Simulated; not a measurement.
# CH₃NOSn: a spread of methods and bases

Aim: run CH₃NOSn under a spread of inputs, and see what each costs and gives.

Program: an electronic-structure code, Gaussian basis. Level of theory: the settings change from run to run. These are calculated values, not measurements.

### 1 The molecule

The geometry comes from an earlier relaxation with PBE0-D4 in a triple-zeta def2 set; it is a stationary point, not always the lowest conformer. Sn takes a core potential in def2 sets; no spin-orbit term is included.

7 atoms, charge 0, spin multiplicity 1.

Atoms are counted from 1 here; the program's logs count them from 0.

Bond lengths: O1–C2 1.151 Å, C2–N3 1.220 Å, N3–Sn4 2.506 Å, N3–H5 1.009 Å, Sn4–H6 1.777 Å, Sn4–H7 1.777 Å. Angles: O1–C2–N3 174.1°, C2–N3–Sn4 127.2°, C2–N3–H5 122.4°, Sn4–N3–H5 110.3°, N3–Sn4–H6 82.5°, N3–Sn4–H7 82.5°, H6–Sn4–H7 90.6°.

As a file:

```mol
CH3NOSn
  3D, bonds by distance, orders not assigned

  7  6  0  0  0  0  0  0  0  0999 V2000
   -0.0629   -2.6291    1.0975 O   0  0
    0.2203   -1.5752    0.7312 C   0  0
    0.4024   -0.4478    0.3020 N   0  0
   -1.2677    1.0253   -0.8478 Sn  0  0
    1.2926    0.0223    0.3753 H   0  0
   -0.6097    2.2454    0.2642 H   0  0
    0.0861    1.2911   -1.9680 H   0  0
  1  2  8  0
  2  3  8  0
  3  4  8  0
  3  5  8  0
  4  6  8  0
  4  7  8  0
M  END
```

### 2 PBE/x2c-TZVPPall

This run has atoms shaken by 0.03 Å, finite nuclei, the search for lower states set to off.

in.yaml reads:

```yaml
crystal:
  periodic: [false, false, false]
  atoms:
    - {symbol: O, position_ang: [-0.054559, -2.688546, 1.111247]}
    - {symbol: C, position_ang: [0.234691, -1.545176, 0.749782]}
    - {symbol: N, position_ang: [0.393250, -0.500947, 0.293650]}
    - {symbol: Sn, position_ang: [-1.326374, 1.049379, -0.845879]}
    - {symbol: H, position_ang: [1.281368, -0.001400, 0.361029]}
    - {symbol: H, position_ang: [-0.572974, 2.266106, 0.239992]}
    - {symbol: H, position_ang: [0.121699, 1.298943, -1.961113]}
basis:
  gaussian: {orbitals: x2c-TZVPPall, nuclear_model: gaussian}
hamiltonian: {xc: {name: PBE}}
scf: {lower_state_search: off}
output: {forces: true}
```

On the command line:

```sh
dft run in.yaml --threads 2 --pin off --events-out ev --progress --plain --max-ram 4352MiB
```

The program printed:

```text
Functional definition: PBE
  name "PBE"
  cite "Perdew, Burke & Ernzerhof, Phys. Rev. Lett. 77, 3865 (1996) doi:10.1103/PhysRevLett.77.3865"
  parent pbe
  parameter kappa = 0.804
  parameter beta = 0.06672455060314922
  exchange = pbe_x(kappa = kappa, mu = beta*pi^2/3)
  correlation = pbe_c(beta = beta)
these checks for a lower state are left out or cut short: stability, starts, cluster_reference, orbital_swaps, neighbouring_geometries, increment
1231 factors; their error is unknown
mean field evaluation 1: about -172673.3415 eV, gradient 6.5e1 eV
mean field evaluation 2: about -172655.3665 eV, gradient 1.1e2 eV
mean field evaluation 4: about -172680.8670 eV, gradient 8.6e0 eV
mean field evaluation 8: about -172681.0127 eV, gradient 5.9e-2 eV
mean field evaluation 16: about -172680.9956 eV, gradient 3.5e-4 eV
mean field -172680.99556922 eV, -6345.9095397860 hartree, gradient 2.0e-6 eV, S^2 0.000000; 0 other end points of the search recorded, 0 dependent functions left out
the calculation of the forces begins
reference -172680.99560572 eV, -6345.9095411273 hartree; 37, 37 occupied and 158, 158 virtual orbitals, 1231 factors
Total energy: -172680.99560572 eV, -6345.9095411273 hartree
Relativity: scalar
Atom 0 at    -0.054559    -2.688546     1.111247 Å, force     1.120583     4.410890    -1.123226 eV/Å
Atom 1 at     0.234691    -1.545176     0.749782 Å, force    -2.502271   -11.660431     3.901396 eV/Å
Atom 2 at     0.393250    -0.500947     0.293650 Å, force     1.619481     6.965982    -2.553453 eV/Å
Atom 3 at    -1.326374     1.049379    -0.845879 Å, force     0.468449     0.117146    -0.276206 eV/Å
Atom 4 at     1.281368    -0.001400     0.361029 Å, force    -0.278064     0.256543    -0.199796 eV/Å
Atom 5 at    -0.572974     2.266106     0.239992 Å, force    -0.053812    -0.002422     0.063935 eV/Å
Atom 6 at     0.121699     1.298943    -1.961113 Å, force    -0.374366    -0.087709     0.187350 eV/Å
Dipole moment:     0.332326    -0.055727     0.165942 e Å
Checks for a lower state left out: stability, starts, cluster_reference, orbital_swaps, neighbouring_geometries, increment
```

Wall time 2.2 s (2 threads of Arm Neoverse V2, shared host).

Largest force 12.548 eV/Å, dipole 1.80 D.

### 3 B3LYP5/STO-3G

Options: a grid of angular degree 11.

in.yaml reads:

```yaml
crystal:
  periodic: [false, false, false]
  atoms:
    - {symbol: O, position_ang: [-0.062905, -2.629107, 1.097473]}
    - {symbol: C, position_ang: [0.220289, -1.575172, 0.731188]}
    - {symbol: N, position_ang: [0.402427, -0.447840, 0.301976]}
    - {symbol: Sn, position_ang: [-1.267699, 1.025295, -0.847837]}
    - {symbol: H, position_ang: [1.292617, 0.022342, 0.375285]}
    - {symbol: H, position_ang: [-0.609657, 2.245364, 0.264167]}
    - {symbol: H, position_ang: [0.086129, 1.291119, -1.967952]}
basis:
  gaussian: {orbitals: STO-3G, final_grid: {core_spheres: 5, valence_spheres: 4, degree: 11}}
hamiltonian: {xc: {name: B3LYP5}}
```

The command is unchanged.

The program printed:

```text
Functional definition: B3LYP5
  name "B3LYP5"
  cite "Stephens, Devlin, Chabalowski & Frisch, J. Phys. Chem. 98, 11623 (1994) doi:10.1021/j100096a001"
  cite "Becke, Phys. Rev. A 38, 3098 (1988) doi:10.1103/PhysRevA.38.3098"
  cite "Lee, Yang & Parr, Phys. Rev. B 37, 785 (1988) doi:10.1103/PhysRevB.37.785"
  cite "Vosko, Wilk & Nusair, Can. J. Phys. 58, 1200 (1980) doi:10.1139/p80-159"
  parameter a0 = 0.2
  parameter ax = 0.72
  parameter ac = 0.81
  exchange = (1 - a0 - ax)*slater_x + ax*b88_x + a0*exact_x
  correlation = (1 - ac)*vwn5_c + ac*lyp_c
615 factors; integrals over basis functions are off by at most 3.3e-5 eV
mean field evaluation 1: about -166873.1221 eV, gradient 2.6e1 eV
mean field evaluation 2: about -166871.5437 eV, gradient 3.8e1 eV
mean field evaluation 4: about -166875.2309 eV, gradient 2.6e0 eV
mean field evaluation 8: about -166875.2254 eV, gradient 4.6e-2 eV
mean field -166875.22539097 eV, -6132.5514210277 hartree, gradient 8.8e-6 eV, S^2 0.000000; 0 other end points of the search recorded, 0 dependent functions left out
reference -166875.22562129 eV, -6132.5514294917 hartree; 37, 37 occupied and 8, 8 virtual orbitals, 615 factors
Total energy: -166875.22562129 eV, -6132.5514294917 hartree
```

Wall time 0.45 s (2 threads of Arm Neoverse V2, shared host).

### 4 B97/x2c-TZVPPall

Options: coordinates scaled by 1.05.

in.yaml reads:

```yaml
crystal:
  periodic: [false, false, false]
  atoms:
    - {symbol: O, position_ang: [-0.066050, -2.760562, 1.152347]}
    - {symbol: C, position_ang: [0.231303, -1.653931, 0.767747]}
    - {symbol: N, position_ang: [0.422549, -0.470232, 0.317074]}
    - {symbol: Sn, position_ang: [-1.331084, 1.076560, -0.890229]}
    - {symbol: H, position_ang: [1.357248, 0.023459, 0.394049]}
    - {symbol: H, position_ang: [-0.640140, 2.357632, 0.277375]}
    - {symbol: H, position_ang: [0.090435, 1.355675, -2.066349]}
basis:
  gaussian: {orbitals: x2c-TZVPPall}
hamiltonian: {xc: {name: B97}}
```

Launched as before.

The program printed:

```text
Functional definition: B97
  name "B97"
  cite "Becke, J. Chem. Phys. 107, 8554 (1997) doi:10.1063/1.475007"
  parameter cx = 0.1943
  parameter cx0 = 0.8094
  parameter cx1 = 0.5073
  parameter cx2 = 0.7481
  parameter css0 = 0.1737
  parameter css1 = 2.3487
  parameter css2 = -2.4868
  parameter cos0 = 0.9454
  parameter cos1 = 0.7471
  parameter cos2 = -4.5961
  exchange = spin_sum(e_x_unif_s*poly(b97_u_x, cx0, cx1, cx2)) + cx*exact_x
  correlation = spin_sum(e_c_pw_same_spin*poly(b97_u_same, css0, css1, css2))
      + integral(e_c_pw_opposite_spin*poly(b97_u_opposite, cos0, cos1, cos2))
1304 factors; their error is unknown
mean field evaluation 1: about -172690.8782 eV, gradient 5.4e1 eV
mean field evaluation 2: about -172682.1067 eV, gradient 8.6e1 eV
mean field evaluation 4: about -172696.1221 eV, gradient 3.9e0 eV
mean field evaluation 8: about -172696.1567 eV, gradient 1.2e-1 eV
mean field evaluation 16: about -172696.4920 eV, gradient 5.8e-4 eV
mean field -172696.49197800 eV, -6346.4790223049 hartree, gradient 2.0e-5 eV, S^2 0.000000; 0 other end points of the search recorded, 0 dependent functions left out
reference -172696.49200112 eV, -6346.4790231547 hartree; 37, 37 occupied and 158, 158 virtual orbitals, 1304 factors
Total energy: -172696.49200112 eV, -6346.4790231547 hartree
Relativity: scalar
```

Wall time 6.5 s (2 threads of Arm Neoverse V2, shared host); peak memory 0.43 GiB.

### 5 r2SCAN50/def2-SVPD

Set apart from the defaults: D3(BJ) with three-body dispersion, relativity set to scalar.

in.yaml reads:

```yaml
crystal:
  periodic: [false, false, false]
  atoms:
    - {symbol: O, position_ang: [-0.062905, -2.629107, 1.097473]}
    - {symbol: C, position_ang: [0.220289, -1.575172, 0.731188]}
    - {symbol: N, position_ang: [0.402427, -0.447840, 0.301976]}
    - {symbol: Sn, position_ang: [-1.267699, 1.025295, -0.847837]}
    - {symbol: H, position_ang: [1.292617, 0.022342, 0.375285]}
    - {symbol: H, position_ang: [-0.609657, 2.245364, 0.264167]}
    - {symbol: H, position_ang: [0.086129, 1.291119, -1.967952]}
basis:
  gaussian: {orbitals: def2-SVPD}
hamiltonian: {xc: {name: r2SCAN50}, dispersion: d3bjatm, pseudopotentials: {relativity: scalar}}
output: {forces: true}
```

Launched as before.

The program printed:

```text
Functional definition: r2SCAN50
  name "r2SCAN50"
  cite "Bursch, Neugebauer, Ehlert & Grimme, J. Chem. Phys. 156, 134105 (2022) doi:10.1063/5.0086040"
  cite "Furness, Kaplan, Ning, Perdew & Sun, J. Phys. Chem. Lett. 11, 8208 (2020) doi:10.1021/acs.jpclett.0c02405"
  cite "Furness, Kaplan, Ning, Perdew & Sun, J. Phys. Chem. Lett. 11, 9248 (2020) doi:10.1021/acs.jpclett.0c03077"
  parent r2scan
  parameter a = 0.5
  parameter k0 = 0.174
  parameter k1 = 0.065
  parameter a1 = 4.9479
  exchange = (1 - a)*r2scan_x(k0 = k0, k1 = k1, a1 = a1) + a*exact_x
  correlation = r2scan_c
1283 factors; integrals over basis functions are off by at most 1.1e-3 eV
mean field evaluation 1: about -10446.1684 eV, gradient 3.9e1 eV
mean field evaluation 2: about -10445.6336 eV, gradient 4.4e1 eV
mean field evaluation 4: about -10448.8561 eV, gradient 2.5e0 eV
mean field evaluation 8: about -10449.1252 eV, gradient 2.3e-1 eV
mean field evaluation 16: about -10449.1253 eV, gradient 4.3e-5 eV
mean field -10449.12532602 eV, -383.9982730599 hartree, gradient 4.3e-5 eV, S^2 0.000000; 0 other end points of the search recorded, 0 dependent functions left out
the calculation of the forces begins
reference -10449.12533519 eV, -383.9982733969 hartree; 23, 23 occupied and 96, 96 virtual orbitals, 1283 factors
Total energy: -10449.17565257 eV, -384.0001225261 hartree
Relativity: scalar
Atom 0 at    -0.062905    -2.629107     1.097473 Å, force     0.384770     1.228526    -0.410186 eV/Å
Atom 1 at     0.220289    -1.575172     0.731188 Å, force    -0.360075    -0.634138     0.161734 eV/Å
Atom 2 at     0.402427    -0.447840     0.301976 Å, force     0.159410    -0.474035     0.253657 eV/Å
Atom 3 at    -1.267699     1.025295    -0.847837 Å, force     0.167371     0.129954    -0.003194 eV/Å
Atom 4 at     1.292617     0.022342     0.375285 Å, force    -0.177116    -0.096175    -0.013446 eV/Å
Atom 5 at    -0.609657     2.245364     0.264167 Å, force    -0.056838    -0.118643    -0.091779 eV/Å
Atom 6 at     0.086129     1.291119    -1.967952 Å, force    -0.117522    -0.035488     0.103216 eV/Å
Dipole moment:     0.453680    -0.227059     0.237440 e Å
```

It took 4.2 s on 2 threads of Arm Neoverse V2, shared host.

Largest force 1.351 eV/Å, dipole 2.69 D.

### 6 B97/x2c-TZVPPall

Options: high accuracy.

Changes to in.yaml since step 5:

```diff
@@ -11,4 +11,4 @@
 basis:
-  gaussian: {orbitals: def2-SVPD}
-hamiltonian: {xc: {name: r2SCAN50}, dispersion: d3bjatm, pseudopotentials: {relativity: scalar}}
-output: {forces: true}
+  gaussian: {orbitals: x2c-TZVPPall}
+hamiltonian: {xc: {name: B97}}
+accuracy: high
```

Same command.

The program printed:

```text
Functional definition: B97
  name "B97"
  cite "Becke, J. Chem. Phys. 107, 8554 (1997) doi:10.1063/1.475007"
  parameter cx = 0.1943
  parameter cx0 = 0.8094
  parameter cx1 = 0.5073
  parameter cx2 = 0.7481
  parameter css0 = 0.1737
  parameter css1 = 2.3487
  parameter css2 = -2.4868
  parameter cos0 = 0.9454
  parameter cos1 = 0.7471
  parameter cos2 = -4.5961
  exchange = spin_sum(e_x_unif_s*poly(b97_u_x, cx0, cx1, cx2)) + cx*exact_x
  correlation = spin_sum(e_c_pw_same_spin*poly(b97_u_same, css0, css1, css2))
      + integral(e_c_pw_opposite_spin*poly(b97_u_opposite, cos0, cos1, cos2))
3394 factors; integrals over basis functions are off by at most 3.4e-8 eV
mean field evaluation 1: about -172691.4119 eV, gradient 5.5e1 eV
mean field evaluation 2: about -172685.7294 eV, gradient 7.7e1 eV
mean field evaluation 4: about -172696.6845 eV, gradient 4.8e0 eV
mean field evaluation 8: about -172696.8599 eV, gradient 8.1e-1 eV
mean field evaluation 16: about -172696.8611 eV, gradient 2.4e-4 eV
mean field -172696.86109245 eV, -6346.4925870108 hartree, gradient 2.3e-8 eV, S^2 0.000000; 0 other end points of the search recorded, 0 dependent functions left out
reference -172696.86109445 eV, -6346.4925870845 hartree; 37, 37 occupied and 158, 158 virtual orbitals, 3394 factors
Total energy: -172696.86109445 eV, -6346.4925870845 hartree
Relativity: scalar
```

It took 32 s on 2 threads of Arm Neoverse V2, shared host; peak memory 1.2 GiB.

(Part 1 of 2 ends here.)
